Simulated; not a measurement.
**BeGaH3 (singlet): PBE, r2SCAN, PBE0, B3LYP, r2SCANh, BHLYP, wB97M-V over vertical spin and charge gaps and displaced geometries, cc-pVDZ**

How well do these functionals follow the top wave-function level for BeGaH3 (singlet) over vertical spin and charge gaps and displaced geometries?

The runs use an electronic-structure code, Gaussian basis; cc-pVDZ, all electrons in the functionals.

The runs, in order: PBE, r2SCAN, PBE0, B3LYP, r2SCANh, BHLYP, wB97M-V, at charge 0, singlet; charge 0, triplet; charge 1, doublet; displaced geometry v1; displaced geometry v2 (not every functional at every point).

28 further runs of the same task are left out: 8 for a known fault of the program, 13 that didn't finish, 7 set aside as unsound or not needed.

## 1. The geometry

The geometry is a PBE0/def2-TZVP stationary point (not a proven minimum). No spin-orbit coupling is included. The filled d shell of Ga may be among the frozen orbitals whatever the setting's name suggests; the logs give the count.

5 atoms, charge 0, spin multiplicity 1.

Atoms are counted from 1 here; the program's logs count them from 0.

Bond lengths: Ga1–H3 1.583 Å, Ga1–H4 1.583 Å, Be2–H5 1.343 Å. Angles: H3–Ga1–H4 112.9°.

No dispersion term is added; wB97M-V holds VV10 nonlocal correlation. B3LYP takes the VWN-RPA correlation.

The geometry shown and the zero of energy belong to the point charge 0, singlet. The yardstick, RCCSDT(Q), and other wave-function levels (R restricted, U unrestricted, valence and pair active spaces) come from earlier runs.

## 2. PBE, charge 0, singlet

in.yaml

```yaml
crystal:
  periodic: [false, false, false]
  atoms:
    - {symbol: Ga, position_ang: [0.000000, 0.000000, 0.273494]}
    - {symbol: Be, position_ang: [0.000000, 0.000000, -1.998913]}
    - {symbol: H, position_ang: [0.000000, 1.319353, 1.148196]}
    - {symbol: H, position_ang: [0.000000, -1.319353, 1.148196]}
    - {symbol: H, position_ang: [0.000000, 0.000000, -3.342377]}
basis:
  gaussian: {orbitals: cc-pVDZ}
hamiltonian: {xc: {name: PBE}}
output: {orbitals: {seedname: orbitals}}
```

On the command line:

```
$ dft run in.yaml --threads 1 --pin off --events-out ev --progress --plain --max-ram 2393MiB
```

Log:

```text
Functional definition: PBE
  name "PBE"
  cite "Perdew, Burke & Ernzerhof, Phys. Rev. Lett. 77, 3865 (1996) doi:10.1103/PhysRevLett.77.3865"
  parent pbe
  parameter kappa = 0.804
  parameter beta = 0.06672455060314922
  exchange = pbe_x(kappa = kappa, mu = beta*pi^2/3)
  correlation = pbe_c(beta = beta)
690 factors; their error is unknown
mean field evaluation 1: about -52815.3081 eV, gradient 1.8e1 eV
mean field evaluation 2: about -52815.8393 eV, gradient 1.3e1 eV
mean field evaluation 4: about -52816.5428 eV, gradient 1.7e-1 eV
mean field evaluation 8: about -52816.5232 eV, gradient 8.6e-2 eV
mean field -52816.52320872 eV, -1940.9714275953 hartree, gradient 6.5e-5 eV, S^2 0.000000; 0 other end points of the search recorded, 0 dependent functions left out
reference -52816.52325156 eV, -1940.9714291696 hartree; 19, 19 occupied and 37, 37 virtual orbitals, 690 factors
Total energy: -52816.52325156 eV, -1940.9714291696 hartree
```

Run time: 4.8 s. Hardware: 1 thread of AMD EPYC, shared host.

## 3. PBE, charge 0, triplet

Edit in.yaml of step 2 so:

```diff
@@ -10,2 +10,3 @@
   gaussian: {orbitals: cc-pVDZ}
+magnetization: {spin_polarized: true, initial_magnetization: 2}
 hamiltonian: {xc: {name: PBE}}
```

Launched as before.

Log (excerpt; [...] marks lines left out):

```text
Functional definition: PBE
  name "PBE"
  cite "Perdew, Burke & Ernzerhof, Phys. Rev. Lett. 77, 3865 (1996) doi:10.1103/PhysRevLett.77.3865"
  parent pbe
[...]
690 factors; their error is unknown
[...]
mean field -52814.26845523 eV, -1940.8885669328 hartree, gradient 2.2e-5 eV, S^2 2.002138; 3 other end points of the search recorded, 0 dependent functions left out
reference -52814.26849781 eV, -1940.8885684975 hartree; 20, 18 occupied and 36, 38 virtual orbitals, 690 factors
Total energy: -52814.26849781 eV, -1940.8885684975 hartree
```

Run time: 21 s. Hardware: 1 thread of AMD EPYC, shared host.

From the report: ⟨S²⟩ of the determinant 2.002 (pure triplet: 2.00).

From charge 0, singlet: +217.6 kJ/mol.

## 4. PBE, charge 1, doublet

Edit in.yaml of step 3 so:

```diff
@@ -10,3 +10,4 @@
   gaussian: {orbitals: cc-pVDZ}
-magnetization: {spin_polarized: true, initial_magnetization: 2}
+total_charge: 1
+magnetization: {spin_polarized: true, initial_magnetization: 1}
 hamiltonian: {xc: {name: PBE}}
```

Same command.

Log (excerpt; [...] marks lines left out):

```text
Functional definition: PBE
  name "PBE"
  cite "Perdew, Burke & Ernzerhof, Phys. Rev. Lett. 77, 3865 (1996) doi:10.1103/PhysRevLett.77.3865"
  parent pbe
[...]
690 factors; their error is unknown
[...]
mean field -52807.31978687 eV, -1940.6332080804 hartree, gradient 4.8e-5 eV, S^2 0.752887; 4 other end points of the search recorded, 0 dependent functions left out
reference -52807.31983138 eV, -1940.6332097161 hartree; 19, 18 occupied and 37, 38 virtual orbitals, 690 factors
Total energy: -52807.31983138 eV, -1940.6332097161 hartree
```

It took 23 s on 1 thread of AMD EPYC, shared host.

From the report: ⟨S²⟩ of the determinant 0.753 (pure doublet: 0.75).

From charge 0, singlet: +888.0 kJ/mol.

## 5. PBE, displaced geometry v1

in.yaml

```yaml
crystal:
  periodic: [false, false, false]
  atoms:
    - {symbol: Ga, position_ang: [0.001405, 0.001532, 0.276612]}
    - {symbol: Be, position_ang: [0.000572, -0.014610, -2.006948]}
    - {symbol: H, position_ang: [0.048536, 1.364053, 1.097548]}
    - {symbol: H, position_ang: [-0.054241, -1.337468, 1.127350]}
    - {symbol: H, position_ang: [-0.096625, -0.001935, -3.414712]}
basis:
  gaussian: {orbitals: cc-pVDZ}
hamiltonian: {xc: {name: PBE}}
output: {orbitals: {seedname: orbitals}}
```

Same command.

Log (excerpt; [...] marks lines left out):

```text
Functional definition: PBE
  name "PBE"
  cite "Perdew, Burke & Ernzerhof, Phys. Rev. Lett. 77, 3865 (1996) doi:10.1103/PhysRevLett.77.3865"
  parent pbe
[...]
690 factors; their error is unknown
[...]
mean field -52816.49556342 eV, -1940.9704116492 hartree, gradient 4.4e-5 eV, S^2 0.000000; 0 other end points of the search recorded, 0 dependent functions left out
reference -52816.49560609 eV, -1940.9704132173 hartree; 19, 19 occupied and 37, 37 virtual orbitals, 690 factors
Total energy: -52816.49560609 eV, -1940.9704132173 hartree
```

It took 5 s on 1 thread of AMD EPYC, shared host.

From charge 0, singlet: +2.7 kJ/mol.

## 6. PBE, displaced geometry v2

in.yaml

```yaml
crystal:
  periodic: [false, false, false]
  atoms:
    - {symbol: Ga, position_ang: [0.020659, 0.001565, 0.272909]}
    - {symbol: Be, position_ang: [-0.144215, 0.009939, -1.987904]}
    - {symbol: H, position_ang: [-0.067594, 1.296868, 1.151025]}
    - {symbol: H, position_ang: [0.015514, -1.397108, 1.169239]}
    - {symbol: H, position_ang: [-0.087545, -0.096888, -3.424217]}
basis:
  gaussian: {orbitals: cc-pVDZ}
hamiltonian: {xc: {name: PBE}}
output: {orbitals: {seedname: orbitals}}
```

Launched as before.

Log (excerpt; [...] marks lines left out):

```text
Functional definition: PBE
  name "PBE"
  cite "Perdew, Burke & Ernzerhof, Phys. Rev. Lett. 77, 3865 (1996) doi:10.1103/PhysRevLett.77.3865"
  parent pbe
[...]
690 factors; their error is unknown
[...]
mean field -52816.42526078 eV, -1940.9678280747 hartree, gradient 1.6e-5 eV, S^2 0.000000; 0 other end points of the search recorded, 0 dependent functions left out
reference -52816.42530338 eV, -1940.9678296403 hartree; 19, 19 occupied and 37, 37 virtual orbitals, 690 factors
Total energy: -52816.42530338 eV, -1940.9678296403 hartree
```

It took 4.8 s on 1 thread of AMD EPYC, shared host.

From charge 0, singlet: +9.5 kJ/mol.

## 7. r2SCAN, charge 0, singlet

in.yaml

```yaml
crystal:
  periodic: [false, false, false]
  atoms:
    - {symbol: Ga, position_ang: [0.000000, 0.000000, 0.273494]}
    - {symbol: Be, position_ang: [0.000000, 0.000000, -1.998913]}
    - {symbol: H, position_ang: [0.000000, 1.319353, 1.148196]}
    - {symbol: H, position_ang: [0.000000, -1.319353, 1.148196]}
    - {symbol: H, position_ang: [0.000000, 0.000000, -3.342377]}
basis:
  gaussian: {orbitals: cc-pVDZ}
hamiltonian: {xc: {name: r2SCAN}}
```

Same command.

Log (excerpt; [...] marks lines left out):

```text
Functional definition: r2SCAN
  name "r2SCAN"
  cite "Furness, Kaplan, Ning, Perdew & Sun, J. Phys. Chem. Lett. 11, 8208 (2020) doi:10.1021/acs.jpclett.0c02405"
  cite "Furness, Kaplan, Ning, Perdew & Sun, J. Phys. Chem. Lett. 11, 9248 (2020) doi:10.1021/acs.jpclett.0c03077"
  parent r2scan
[...]
690 factors; their error is unknown
[...]
mean field -52824.93360611 eV, -1941.2805039987 hartree, gradient 7.8e-5 eV, S^2 0.000000; 0 other end points of the search recorded, 0 dependent functions left out
reference -52824.93361950 eV, -1941.2805044905 hartree; 19, 19 occupied and 37, 37 virtual orbitals, 690 factors
Total energy: -52824.93361950 eV, -1941.2805044905 hartree
```

It took 11 s on 1 thread of AMD EPYC, shared host.

## 8. r2SCAN, charge 0, triplet

Edit in.yaml of step 7 so:

```diff
@@ -10,2 +10,3 @@
   gaussian: {orbitals: cc-pVDZ}
+magnetization: {spin_polarized: true, initial_magnetization: 2}
 hamiltonian: {xc: {name: r2SCAN}}
```

Same command.

Log (excerpt; [...] marks lines left out):

```text
Functional definition: r2SCAN
  name "r2SCAN"
  cite "Furness, Kaplan, Ning, Perdew & Sun, J. Phys. Chem. Lett. 11, 8208 (2020) doi:10.1021/acs.jpclett.0c02405"
  cite "Furness, Kaplan, Ning, Perdew & Sun, J. Phys. Chem. Lett. 11, 9248 (2020) doi:10.1021/acs.jpclett.0c03077"
  parent r2scan
[...]
690 factors; their error is unknown
[...]
mean field -52822.73839693 eV, -1941.1998315493 hartree, gradient 3.3e-5 eV, S^2 2.003834; 0 other end points of the search recorded, 0 dependent functions left out
reference -52822.73841415 eV, -1941.1998321819 hartree; 20, 18 occupied and 36, 38 virtual orbitals, 690 factors
Total energy: -52822.73841415 eV, -1941.1998321819 hartree
```

It took 17 s on 1 thread of AMD EPYC, shared host.

From the report: ⟨S²⟩ of the determinant 2.004 (pure triplet: 2.00).

From charge 0, singlet: +211.8 kJ/mol.

## 9. r2SCAN, charge 1, doublet

Edit in.yaml of step 8 so:

```diff
@@ -10,3 +10,5 @@
   gaussian: {orbitals: cc-pVDZ}
-magnetization: {spin_polarized: true, initial_magnetization: 2}
+total_charge: 1
+magnetization: {spin_polarized: true, initial_magnetization: 1}
 hamiltonian: {xc: {name: r2SCAN}}
+output: {forces: true}
```

Launched as before.

Log:

```text
Functional definition: r2SCAN
  name "r2SCAN"
  cite "Furness, Kaplan, Ning, Perdew & Sun, J. Phys. Chem. Lett. 11, 8208 (2020) doi:10.1021/acs.jpclett.0c02405"
  cite "Furness, Kaplan, Ning, Perdew & Sun, J. Phys. Chem. Lett. 11, 9248 (2020) doi:10.1021/acs.jpclett.0c03077"
  parent r2scan
  parameter k0 = 0.174
  parameter k1 = 0.065
  parameter a1 = 4.9479
  exchange = r2scan_x(k0 = k0, k1 = k1, a1 = a1)
  correlation = r2scan_c
690 factors; their error is unknown
mean field evaluation 1: about -52814.5332 eV, gradient 1.1e1 eV
mean field evaluation 2: about -52814.4805 eV, gradient 1.1e1 eV
mean field evaluation 4: about -52815.7023 eV, gradient 4.1e-1 eV
mean field evaluation 8: about -52815.6841 eV, gradient 7.9e-2 eV
mean field evaluation 16: about -52815.6842 eV, gradient 2.5e-5 eV
mean field evaluation 32: about -52814.9442 eV, gradient 7.4e0 eV
mean field -52815.68420425 eV, -1940.9405947497 hartree, gradient 2.4e-5 eV, S^2 0.758219; 4 other end points of the search recorded, 0 dependent functions left out
the calculation of the forces begins
reference -52815.68422124 eV, -1940.9405953741 hartree; 19, 18 occupied and 37, 38 virtual orbitals, 690 factors
Total energy: -52815.68422124 eV, -1940.9405953741 hartree
Atom 0 at     0.000000     0.000000     0.273494 Å, force     0.000000    -0.000000     2.642013 eV/Å
Atom 1 at     0.000000     0.000000    -1.998913 Å, force    -0.000000    -0.000000    -1.065260 eV/Å
Atom 2 at     0.000000     1.319353     1.148196 Å, force    -0.000000     0.339554    -0.755090 eV/Å
Atom 3 at     0.000000    -1.319353     1.148196 Å, force    -0.000000    -0.339554    -0.755090 eV/Å
Atom 4 at     0.000000     0.000000    -3.342377 Å, force    -0.000000     0.000000    -0.066571 eV/Å
Dipole moment:     0.000000    -0.000000    -0.639742 e Å
```

Run time: 48 s. Hardware: 1 thread of AMD EPYC, shared host.

From the report: ⟨S²⟩ of the determinant 0.758 (pure doublet: 0.75).

From charge 0, singlet: +892.4 kJ/mol.

## 10. r2SCAN, displaced geometry v1

in.yaml

```yaml
crystal:
  periodic: [false, false, false]
  atoms:
    - {symbol: Ga, position_ang: [0.001405, 0.001532, 0.276612]}
    - {symbol: Be, position_ang: [0.000572, -0.014610, -2.006948]}
    - {symbol: H, position_ang: [0.048536, 1.364053, 1.097548]}
    - {symbol: H, position_ang: [-0.054241, -1.337468, 1.127350]}
    - {symbol: H, position_ang: [-0.096625, -0.001935, -3.414712]}
basis:
  gaussian: {orbitals: cc-pVDZ}
hamiltonian: {xc: {name: r2SCAN}}
output: {forces: true}
```

Launched as before.

Log (excerpt; [...] marks lines left out):

```text
Functional definition: r2SCAN
  name "r2SCAN"
  cite "Furness, Kaplan, Ning, Perdew & Sun, J. Phys. Chem. Lett. 11, 8208 (2020) doi:10.1021/acs.jpclett.0c02405"
  cite "Furness, Kaplan, Ning, Perdew & Sun, J. Phys. Chem. Lett. 11, 9248 (2020) doi:10.1021/acs.jpclett.0c03077"
  parent r2scan
[...]
690 factors; their error is unknown
[...]
Atom 1 at     0.000572    -0.014610    -2.006948 Å, force    -0.141224     0.027402    -0.662560 eV/Å
Atom 2 at     0.048536     1.364053     1.097548 Å, force    -0.013588    -0.219452     0.015351 eV/Å
Atom 3 at    -0.054241    -1.337468     1.127350 Å, force     0.001481     0.181223     0.035264 eV/Å
Atom 4 at    -0.096625    -0.001935    -3.414712 Å, force     0.105972    -0.019017     0.794579 eV/Å
Dipole moment:     0.028187    -0.008683    -0.062317 e Å
```

Run time: 13 s. Hardware: 1 thread of AMD EPYC, shared host.

From charge 0, singlet: +3.8 kJ/mol.

## 11. r2SCAN, displaced geometry v2

in.yaml

```yaml
crystal:
  periodic: [false, false, false]
  atoms:
    - {symbol: Ga, position_ang: [0.020659, 0.001565, 0.272909]}
    - {symbol: Be, position_ang: [-0.144215, 0.009939, -1.987904]}
    - {symbol: H, position_ang: [-0.067594, 1.296868, 1.151025]}
    - {symbol: H, position_ang: [0.015514, -1.397108, 1.169239]}
    - {symbol: H, position_ang: [-0.087545, -0.096888, -3.424217]}
basis:
  gaussian: {orbitals: cc-pVDZ}
hamiltonian: {xc: {name: r2SCAN}}
```

Launched as before.

Log (excerpt; [...] marks lines left out):

```text
Functional definition: r2SCAN
  name "r2SCAN"
  cite "Furness, Kaplan, Ning, Perdew & Sun, J. Phys. Chem. Lett. 11, 8208 (2020) doi:10.1021/acs.jpclett.0c02405"
  cite "Furness, Kaplan, Ning, Perdew & Sun, J. Phys. Chem. Lett. 11, 9248 (2020) doi:10.1021/acs.jpclett.0c03077"
  parent r2scan
[...]
690 factors; their error is unknown
[...]
mean field -52824.81152709 eV, -1941.2760176773 hartree, gradient 4.0e-5 eV, S^2 0.000000; 0 other end points of the search recorded, 0 dependent functions left out
reference -52824.81154038 eV, -1941.2760181656 hartree; 19, 19 occupied and 37, 37 virtual orbitals, 690 factors
Total energy: -52824.81154038 eV, -1941.2760181656 hartree
```

Wall time 9.6 s (1 thread of AMD EPYC, shared host).

From charge 0, singlet: +11.8 kJ/mol.

(Part 1 of 3 ends here.)
